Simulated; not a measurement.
# CH₅BrOSn: a spread of methods and bases

Aim: run CH₅BrOSn under a spread of inputs, and see what each costs and gives.

Program: an electronic-structure code, Gaussian basis. Level of theory: the settings change from run to run. These are calculated values, not measurements.

## Step 1: The relaxed structure

The structure was relaxed beforehand with PBE0-D4 in a triple-zeta def2 set. Sn takes a core potential in def2 sets; no spin-orbit term is included.

SMILES `C[O][SnH2][Br]`, 9 atoms, charge 0, spin multiplicity 1.

Atoms are counted from 1 here; the program's logs count them from 0.

Bond lengths: C1–O2 1.408 Å, C1–H5 1.097 Å, C1–H6 1.093 Å, C1–H7 1.099 Å, O2–Sn3 1.951 Å, Sn3–Br4 2.480 Å, Sn3–H8 1.693 Å, Sn3–H9 1.703 Å. Angles: O2–C1–H5 112.1°, O2–C1–H6 107.9°, O2–C1–H7 112.4°, H5–C1–H6 108.1°, H5–C1–H7 108.3°, H6–C1–H7 107.9°, C1–O2–Sn3 120.3°, O2–Sn3–Br4 106.5°, O2–Sn3–H8 105.4°, O2–Sn3–H9 109.5°, Br4–Sn3–H8 109.6°, Br4–Sn3–H9 106.7°, H8–Sn3–H9 118.5°.

## Step 2: wB97X-V/STO-3G

Set apart from the defaults: multiplicity 3, atoms shaken by 0.08 Å.

in.yaml

```yaml
crystal:
  periodic: [false, false, false]
  atoms:
    - {symbol: C, position_ang: [-0.662416, 0.054213, -1.357685]}
    - {symbol: O, position_ang: [0.442180, -0.673697, -0.623296]}
    - {symbol: Sn, position_ang: [0.597581, -0.218445, 1.383976]}
    - {symbol: Br, position_ang: [1.442776, 2.017664, 1.363601]}
    - {symbol: H, position_ang: [-0.159967, 1.046829, -1.400956]}
    - {symbol: H, position_ang: [-0.658887, -0.415524, -2.246068]}
    - {symbol: H, position_ang: [-1.604701, -0.228307, -0.745062]}
    - {symbol: H, position_ang: [1.874619, -1.266995, 1.792127]}
    - {symbol: H, position_ang: [-0.732380, -0.447512, 2.215040]}
basis:
  gaussian: {orbitals: STO-3G}
magnetization: {spin_polarized: true, initial_magnetization: 2}
hamiltonian: {xc: {name: wB97X-V}}
output: {forces: true}
```

Command:

```console
$ dft run in.yaml --threads 4 --pin off --events-out ev --progress --plain --max-ram 10444MiB
```

The program printed (excerpt; [...] marks lines left out):

```text
Functional definition: wB97X-V
  name "wB97X-V"
  cite "Mardirossian & Head-Gordon, Phys. Chem. Chem. Phys. 16, 9904 (2014) doi:10.1039/C3CP54374A"
  cite "Becke, J. Chem. Phys. 107, 8554 (1997) doi:10.1063/1.475007"
  cite "Vydrov & Van Voorhis, J. Chem. Phys. 133, 244103 (2010) doi:10.1063/1.3521275"
[...]
      + integral(e_c_pw_opposite_spin*poly(b97_u_opposite, cos0, cos1)) + vv10(b, c)
757 factors; integrals over basis functions are off by at most 3.2e-5 eV
178 factors; integrals over basis functions are off by at most 1.2e-6 eV
[...]
mean field -234712.18275907 eV, -8625.5136227642 hartree, gradient 3.5e-5 eV, S^2 2.001624; 2 other end points of the search recorded, 0 dependent functions left out
[...]
reference -234712.18275793 eV, -8625.5136227225 hartree; 53, 51 occupied and 7, 9 virtual orbitals, 757 factors
Total energy: -234712.18275793 eV, -8625.5136227225 hartree
Atom 0 at    -0.662416     0.054213    -1.357685 Å, force    -0.767389     0.813315     4.123310 eV/Å
Atom 1 at     0.442180    -0.673697    -0.623296 Å, force     0.763920    -1.942229    -3.995233 eV/Å
Atom 2 at     0.597581    -0.218445     1.383976 Å, force     1.058650    -1.043987     4.059748 eV/Å
Atom 3 at     1.442776     2.017664     1.363601 Å, force     0.382912     1.072091     0.401572 eV/Å
Atom 4 at    -0.159967     1.046829    -1.400956 Å, force    -1.405270     0.279168     0.187896 eV/Å
Atom 5 at    -0.658887    -0.415524    -2.246068 Å, force    -0.472019    -1.890398    -4.902312 eV/Å
Atom 6 at    -1.604701    -0.228307    -0.745062 Å, force     1.434085     1.650837    -0.960819 eV/Å
Atom 7 at     1.874619    -1.266995     1.792127 Å, force    -0.886751     0.864853     0.088499 eV/Å
Atom 8 at    -0.732380    -0.447512     2.215040 Å, force    -0.108138     0.196350     0.997338 eV/Å
Dipole moment:    -0.368241    -0.399845    -0.372784 e Å
```

Wall time 6.5 s (4 threads of Arm Neoverse V1, shared host).

Largest force 5.275 eV/Å, dipole 3.17 D, ⟨S²⟩ 2.002.

## Step 3: B2GP-PLYP/x2c-TZVPPall

Set apart from the defaults: atoms shaken by 0.08 Å, a grid of angular degree 23, finite nuclei.

in.yaml

```yaml
crystal:
  periodic: [false, false, false]
  atoms:
    - {symbol: C, position_ang: [-0.672121, 0.166207, -1.296056]}
    - {symbol: O, position_ang: [0.179547, -0.860401, -0.748145]}
    - {symbol: Sn, position_ang: [0.547852, -0.186921, 1.381690]}
    - {symbol: Br, position_ang: [1.368260, 2.008952, 1.288450]}
    - {symbol: H, position_ang: [-0.337635, 0.850478, -1.435891]}
    - {symbol: H, position_ang: [-0.805818, -0.348992, -2.291885]}
    - {symbol: H, position_ang: [-1.679679, -0.025806, -0.900479]}
    - {symbol: H, position_ang: [2.105811, -1.372914, 1.662003]}
    - {symbol: H, position_ang: [-0.886944, -0.356430, 2.056720]}
basis:
  gaussian: {orbitals: x2c-TZVPPall, final_grid: {core_spheres: 8, valence_spheres: 7, degree: 23}, nuclear_model: gaussian}
hamiltonian: {xc: {name: B2GP-PLYP}}
output: {forces: true}
```

Same command.

The program printed (excerpt; [...] marks lines left out):

```text
Functional definition: B2GP-PLYP
  name "B2GP-PLYP"
  cite "Karton, Tarnopolsky, Lamère, Schatz & Martin, J. Phys. Chem. A 112, 12868 (2008) doi:10.1021/jp801805p"
  cite "Becke, Phys. Rev. A 38, 3098 (1988) doi:10.1103/PhysRevA.38.3098"
  cite "Lee, Yang & Parr, Phys. Rev. B 37, 785 (1988) doi:10.1103/PhysRevB.37.785"
[...]
1665 factors; integrals over basis functions are off by at most 1.1e-3 eV
[...]
mean field -242102.86951320 eV, -8897.1163513911 hartree, gradient 8.6e-6 eV, S^2 0.000000; 0 other end points of the search recorded, 0 dependent functions left out
29 core orbitals not correlated: weight in the atoms' cores, before any rotation towards them, 1.000 or more for the frozen orbitals, at most 0.000 for the correlated occupied ones
reference -242102.86962831 eV, -8897.1163556214 hartree; 23, 23 occupied and 188, 188 virtual orbitals, 1665 factors
second order -32.75660537 eV of doubles, -0.00000000 eV of singles
[...]
Total energy: -242114.66200625 eV, -8897.5497175173 hartree
Relativity: scalar
Atom 0 at    -0.672121     0.166207    -1.296056 Å, force   -12.748754   -29.074319     2.193294 eV/Å
Atom 1 at     0.179547    -0.860401    -0.748145 Å, force     0.965926     1.838935     3.803727 eV/Å
Atom 2 at     0.547852    -0.186921     1.381690 Å, force     2.821254    -4.298793    -3.430150 eV/Å
Atom 3 at     1.368260     2.008952     1.288450 Å, force     0.492374     1.736607    -0.007040 eV/Å
Atom 4 at    -0.337635     0.850478    -1.435891 Å, force    11.870547    25.815110    -4.086846 eV/Å
Atom 5 at    -0.805818    -0.348992    -2.291885 Å, force    -0.183129     1.155791     0.283193 eV/Å
Atom 6 at    -1.679679    -0.025806    -0.900479 Å, force     0.270439     1.456659     0.317112 eV/Å
Atom 7 at     2.105811    -1.372914     1.662003 Å, force    -2.054190     1.474392    -0.005701 eV/Å
Atom 8 at    -0.886944    -0.356430     2.056720 Å, force    -1.434467    -0.104381     0.932412 eV/Å
Dipole moment:    -0.244738     0.148850     0.464877 e Å
```

Wall time 19 s (4 threads of Arm Neoverse V1, shared host); peak memory 0.87 GiB.

Largest force 31.822 eV/Å, dipole 2.62 D.

## Step 4: revPBE/def2-TZVPD

Set apart from the defaults: atoms shaken by 0.03 Å, a grid of angular degree 23.

in.yaml

```yaml
crystal:
  periodic: [false, false, false]
  atoms:
    - {symbol: C, position_ang: [-0.639928, -0.033385, -1.309753]}
    - {symbol: O, position_ang: [0.209613, -0.790100, -0.537666]}
    - {symbol: Sn, position_ang: [0.707672, -0.300729, 1.253507]}
    - {symbol: Br, position_ang: [1.333241, 2.094939, 1.356846]}
    - {symbol: H, position_ang: [-0.395697, 1.038826, -1.397894]}
    - {symbol: H, position_ang: [-0.725981, -0.378734, -2.308869]}
    - {symbol: H, position_ang: [-1.726656, -0.124347, -0.859930]}
    - {symbol: H, position_ang: [2.042095, -1.300143, 1.701353]}
    - {symbol: H, position_ang: [-0.793051, -0.387918, 2.152077]}
basis:
  gaussian: {orbitals: def2-TZVPD, final_grid: {core_spheres: 8, valence_spheres: 7, degree: 23}}
hamiltonian: {xc: {name: revPBE}}
output: {forces: true}
```

The command is unchanged.

The program printed (excerpt; [...] marks lines left out):

```text
Functional definition: revPBE
  name "revPBE"
  cite "Zhang & Yang, Phys. Rev. Lett. 80, 890 (1998) doi:10.1103/PhysRevLett.80.890"
  cite "Perdew, Burke & Ernzerhof, Phys. Rev. Lett. 77, 3865 (1996) doi:10.1103/PhysRevLett.77.3865"
[...]
1437 factors; their error is unknown
[...]
mean field -79039.67168171 eV, -2904.6543592892 hartree, gradient 4.0e-5 eV, S^2 0.000000; 0 other end points of the search recorded, 0 dependent functions left out
[...]
reference -79039.67176484 eV, -2904.6543623442 hartree; 38, 38 occupied and 197, 197 virtual orbitals, 1437 factors
Total energy: -79039.67176484 eV, -2904.6543623442 hartree
Atom 0 at    -0.639928    -0.033385    -1.309753 Å, force    -3.045842     1.086640     1.280600 eV/Å
Atom 1 at     0.209613    -0.790100    -0.537666 Å, force     1.194007    -1.129809    -0.945303 eV/Å
Atom 2 at     0.707672    -0.300729     1.253507 Å, force    -0.163633    -0.162929     1.611117 eV/Å
Atom 3 at     1.333241     2.094939     1.356846 Å, force     0.205414     0.470295    -0.031680 eV/Å
Atom 4 at    -0.395697     1.038826    -1.397894 Å, force     0.141983     0.116559     0.278387 eV/Å
Atom 5 at    -0.725981    -0.378734    -2.308869 Å, force     0.190355    -0.882356    -1.312795 eV/Å
Atom 6 at    -1.726656    -0.124347    -0.859930 Å, force     1.305011     0.456038    -0.765933 eV/Å
Atom 7 at     2.042095    -1.300143     1.701353 Å, force    -0.151793     0.095946    -0.083094 eV/Å
Atom 8 at    -0.793051    -0.387918     2.152077 Å, force     0.324498    -0.050385    -0.031300 eV/Å
Dipole moment:    -0.085762    -0.239368     0.094093 e Å
```

Wall time 2.1 s (4 threads of Arm Neoverse V1, shared host).

Largest force 3.478 eV/Å, dipole 1.30 D.

## Step 5: wB97/def2-TZVPD

Set apart from the defaults: atoms shaken by 0.08 Å, high accuracy, the search for lower states set to light.

in.yaml

```yaml
crystal:
  periodic: [false, false, false]
  atoms:
    - {symbol: C, position_ang: [-0.693292, 0.138254, -1.159310]}
    - {symbol: O, position_ang: [0.354949, -0.714178, -0.657284]}
    - {symbol: Sn, position_ang: [0.612586, -0.236010, 1.269666]}
    - {symbol: Br, position_ang: [1.407023, 1.867937, 1.359869]}
    - {symbol: H, position_ang: [-0.432748, 0.960031, -1.361075]}
    - {symbol: H, position_ang: [-0.737462, -0.395877, -2.366881]}
    - {symbol: H, position_ang: [-1.673198, -0.045194, -0.812918]}
    - {symbol: H, position_ang: [1.970062, -1.429209, 1.614805]}
    - {symbol: H, position_ang: [-0.908093, -0.526790, 2.128477]}
basis:
  gaussian: {orbitals: def2-TZVPD}
hamiltonian: {xc: {name: wB97}}
accuracy: high
scf: {lower_state_search: light}
output: {forces: true}
```

Same command.

The program printed (excerpt; [...] marks lines left out):

```text
Functional definition: wB97
  name "wB97"
  cite "Chai & Head-Gordon, J. Chem. Phys. 128, 084106 (2008) doi:10.1063/1.2834918"
  cite "Becke, J. Chem. Phys. 107, 8554 (1997) doi:10.1063/1.475007"
[...]
  # The coefficients of nought are those of the uniform gas.
[...]
      + integral(e_c_pw_opposite_spin*poly(b97_u_opposite, 1, cos1, cos2, cos3, cos4))
3970 factors; integrals over basis functions are off by at most 4.6e-9 eV
974 factors; integrals over basis functions are off by at most 2.0e-9 eV
[...]
mean field -79047.72070463 eV, -2904.9501554258 hartree, gradient 3.1e-8 eV, S^2 0.000000; 0 other end points of the search recorded, 0 dependent functions left out
[...]
reference -79047.72070275 eV, -2904.9501553567 hartree; 38, 38 occupied and 197, 197 virtual orbitals, 3970 factors
Total energy: -79047.72070275 eV, -2904.9501553567 hartree
Atom 0 at    -0.693292     0.138254    -1.159310 Å, force    -1.705839   -15.206238    -3.679845 eV/Å
Atom 1 at     0.354949    -0.714178    -0.657284 Å, force    -0.886236     1.373802     1.701779 eV/Å
Atom 2 at     0.612586    -0.236010     1.269666 Å, force    -0.315229    -5.707609     0.050671 eV/Å
Atom 3 at     1.407023     1.867937     1.359869 Å, force     1.227830     3.777238     0.218112 eV/Å
Atom 4 at    -0.432748     0.960031    -1.361075 Å, force     3.660254    12.452575    -2.085841 eV/Å
Atom 5 at    -0.737462    -0.395877    -2.366881 Å, force    -0.467458     1.864486     3.216349 eV/Å
Atom 6 at    -1.673198    -0.045194    -0.812918 Å, force    -1.095925     0.047988     1.071367 eV/Å
Atom 7 at     1.970062    -1.429209     1.614805 Å, force    -1.251711     1.086856    -0.027471 eV/Å
Atom 8 at    -0.908093    -0.526790     2.128477 Å, force     0.834312     0.310900    -0.465121 eV/Å
Dipole moment:    -0.237923     0.146897     0.291039 e Å
```

Run time: 41 s. Hardware: 4 threads of Arm Neoverse V1, shared host; peak memory 2.1 GiB.

Largest force 15.738 eV/Å, dipole 1.94 D.

(Continued in part 2 of 2.)
